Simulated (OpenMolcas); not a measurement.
**Ti³⁺ among point charges: CASSCF levels and susceptibility**

How does a field of 6 point charges split the states of Ti³⁺, and what χT follows?

The numbers are computed with OpenMolcas 26.06 (state-averaged CASSCF, spin-orbit coupling by RASSI with atomic mean-field integrals), except any that are marked as measured or tabulated.

1 further run of the same task is left out (it didn't finish).

## 1. The atom as given

```
Species                           : Ti³⁺ (titanium, Z = 22, 19 electrons)
Basis                             : ANO-RCC-VTZP [6s5p3d2f1g], 59 functions
Scalar Hamiltonian                : DKH2, point nucleus
Inactive shells                   : 1s 2s 2p 3s 3p
Active space                      : 1 electron in 5 orbitals (3d)
Some configurations of this space : 3d
Orbitals                          : optimised for each spin and parity, averaged over all roots
```

The outer shells:

3d
```
3d [↑ ][  ][  ][  ][  ]
```

The ion sits among 6 point charges of -2 e arranged as an octahedron (Oh), 1.91 Å from the ion. The active orbitals were held to one l.

The work runs as a chain of OpenMolcas steps in one folder; each step below is one input file. Labels, J, g values, rates, χT and fits are worked out afterwards by a script from the matrices that RASSI stores. The input lists half of the charges; inversion (Group=XYZ) makes the rest.

## 2. Basis and integrals

a.inp reads:

```
&GATEWAY
Coord
1

Ti 0.0 0.0 0.0
Basis=ANO-RCC-VTZP
Group=XYZ
NoMove
AngMom=0.0 0.0 0.0
AMFI
XField
3 Angstrom 0
1.910000 0.000000 0.000000 -2.000000
0.000000 1.910000 0.000000 -2.000000
0.000000 0.000000 1.910000 -2.000000
&SEWARD
```

Run with:

```console
> OMP_NUM_THREADS=1 MOLCAS_MEM=1689 MOLCAS_PROJECT=a pymolcas a.inp > a.log
```

The log of the run:

```text
Basis set label: TI.ANO-RCC...6S5P3D2F1G.

      Electronic valence basis set:
      ------------------
      Associated Effective Charge  22.000000 au
      Associated Actual Charge     22.000000 au
      Nuclear Model: Point charge

      Shell  nPrim  nBasis  Cartesian Spherical Contaminant
         s      21       6        X
         p      15       5        X
         d      10       3                 X
         f       6       2                 X
         g       4       1                 X
                  Relativistic Douglas-Kroll-Hess integrals:
                    - DKH order of Hamiltonian: 2
                    - DKH order of Properties : 0
                  Atomic mean-field integrals
```

## 3. Reference wave functions, doublets of even parity, 5 roots

a.inp reads:

```
&RASSCF
FileOrb=start.orb
Symmetry=1
Spin=2
nActEl=1 0 0
Inactive=3 6
Ras2=5 0
CIRoot=5 5 1
SDav=5
CIMx=300
Iter=120 100
PrWF=0.3
OrbListing=Nothing
MaxOrb=0
SupSym
1
15 4 5 6 7 8 12 13 14 15 16 17 18 19 20 21
0
LevShft=1.5
>>> COPY $Project.JobIph JOB001
```

start.orb holds the contracted functions of the basis, ordered by shell, or the orbitals of the step before.

The log of the run, cut to the lines that bear on the results:

```text
[...]
      Number of active orbitals                  5
[...]
      Spin quantum number                      0.5
[...]
      Active orbitals                            5   0
[...]
      Number of CSFs                             5
      Number of root(s) required                 5
[...]
      Convergence after 13 iterations
[...]
      Natural orbitals and occupation numbers for root  1
      sym 1:   1.000000  -0.000000   0.000000   0.000000   0.000000
      Natural orbitals and occupation numbers for root  2
      sym 1:   0.000000   1.000000  -0.000000  -0.000000   0.000000
      Natural orbitals and occupation numbers for root  3
      sym 1:   1.000000  -0.000000  -0.000000  -0.000000   0.000000
::    RASSCF root number  1 Total energy:   -861.07917970
::    RASSCF root number  2 Total energy:   -861.07917970
::    RASSCF root number  3 Total energy:   -861.07917970
::    RASSCF root number  4 Total energy:   -861.03653475
::    RASSCF root number  5 Total energy:   -861.03653475
```

## 4. State interaction with spin-orbit coupling

a.inp reads:

```
&RASSI
NrOfJobIphs=1 5
1 2 3 4 5
IphNames
JOB001
EJob
SpinOrbit
DIPRint=1.0
SOCoupling=1000.0
Subsets=2
Property=9
'ANGMOM' 1 'ANGMOM' 2 'ANGMOM' 3 'MLTPL  1' 1 'MLTPL  1' 2 'MLTPL  1' 3
'AMFI' 1 'AMFI' 2 'AMFI' 3
SOProperty=3
'ANGMOM' 1 'ANGMOM' 2 'ANGMOM' 3
```

The log of the run, cut to the lines that bear on the results:

```text
SPIN-FREE ENERGIES:
  (Shifted by EMIN (a.u.) =       -861.0791796997)
 SF State       Relative EMIN(au)   Rel lowest level(eV)    D:o, cm**(-1)      L_eff
     1             0.0000000000        0.0000000000              0.0000         2.0
     2             0.0000000000        0.0000000000              0.0000         2.0
     3             0.0000000000        0.0000000000              0.0000         2.0
     4             0.0426449462        1.1604281026           9359.4838         2.0
     5             0.0426449462        1.1604281026           9359.4838         2.0
     Dipole printing threshold changed to   1.00000000E+00
Eigenvalues of complex Hamiltonian:
   -----------------------------------
  (Shifted by EMIN (a.u.) =       -861.0791796997)
 SO State       Relative EMIN(au)   Rel lowest level(eV)    D:o, cm**(-1)     J-value
     1            -0.0003298385        0.0000000000              0.0000         1.7
     2            -0.0003298385        0.0000000000              0.0000         1.6
     3            -0.0003298385        0.0000000000              0.0000         1.4
     4            -0.0003298385        0.0000000000              0.0000         1.3
     5             0.0006284539        0.0260764649            210.3209         2.0
     6             0.0006284539        0.0260764649            210.3209         2.0
     7             0.0426605577        1.1698282746           9435.3013         1.2
     8             0.0426605577        1.1698282746           9435.3013         1.2
     9             0.0426605577        1.1698282746           9435.3013         2.1
    10             0.0426605577        1.1698282746           9435.3013         2.1
Weights of the five most important spin-orbit-free states for each spin-orbit state.
[...]
```

These steps took 9.4 s in all on 1 thread of Arm Neoverse V1, shared host.

Spin-free states, with their symmetry labels:

```
state  degeneracy  E (cm-1)  free-ion L (%)
  2T2           3         0         D (100)
   2E           2      9359         D (100)
```

With spin-orbit coupling:

| E (cm-1) | Degeneracy | Label | 2S+1 | g |
| --- | --- | --- | --- | --- |
| 0.0 | 4 | Γ8 | 2 |  |
| 210.3 | 2 | Γ7 | 2 | 2.00 2.00 2.00 |
| 9435 | 4 | Γ8 | 2 |  |

Principal g values are given for doublets only; a zero marks a field direction without first-order Zeeman splitting.

Powder χT (cm³ K/mol): 0.01 at 2 K, 0.01 at 5 K, 0.03 at 10 K, 0.05 at 20 K, 0.12 at 50 K, 0.24 at 100 K, 0.33 at 150 K, 0.39 at 200 K, 0.43 at 250 K, 0.47 at 300 K.

A ligand-field fit to the states below 45000 cm-1 gives 10Dq = 9359 cm-1, the gap between the two states.

## 5. What came out

| quantity | value |
| --- | --- |
| method | CASSCF |
| spin-free ground state | 2T2, 3-fold in its orbital part |
| first state of the same spin within the active space | 2E at 9360 cm⁻¹ |
| lowest level | 4-fold Γ8 |
| next level | 210.3 cm⁻¹ |
| χT at 300 K | 0.47 cm³ K/mol |
| effective moment at 300 K | 1.93 μB |

**Reading.** The spin-free ground state (2T2) comes to 100 % from free-ion D terms and keeps the highest spin of the shell. χT at 300 K is 0.47, against 0.38 cm³ K/mol for the spin alone, so orbital moment adds to it. A ligand-field fit to the states below 45000 cm-1 gives 10Dq = 9359 cm-1, the gap between the two states. The field of point charges can differ much from that of real complexes. Point charges carry no covalency, so the field is a model and not that of real ligands.
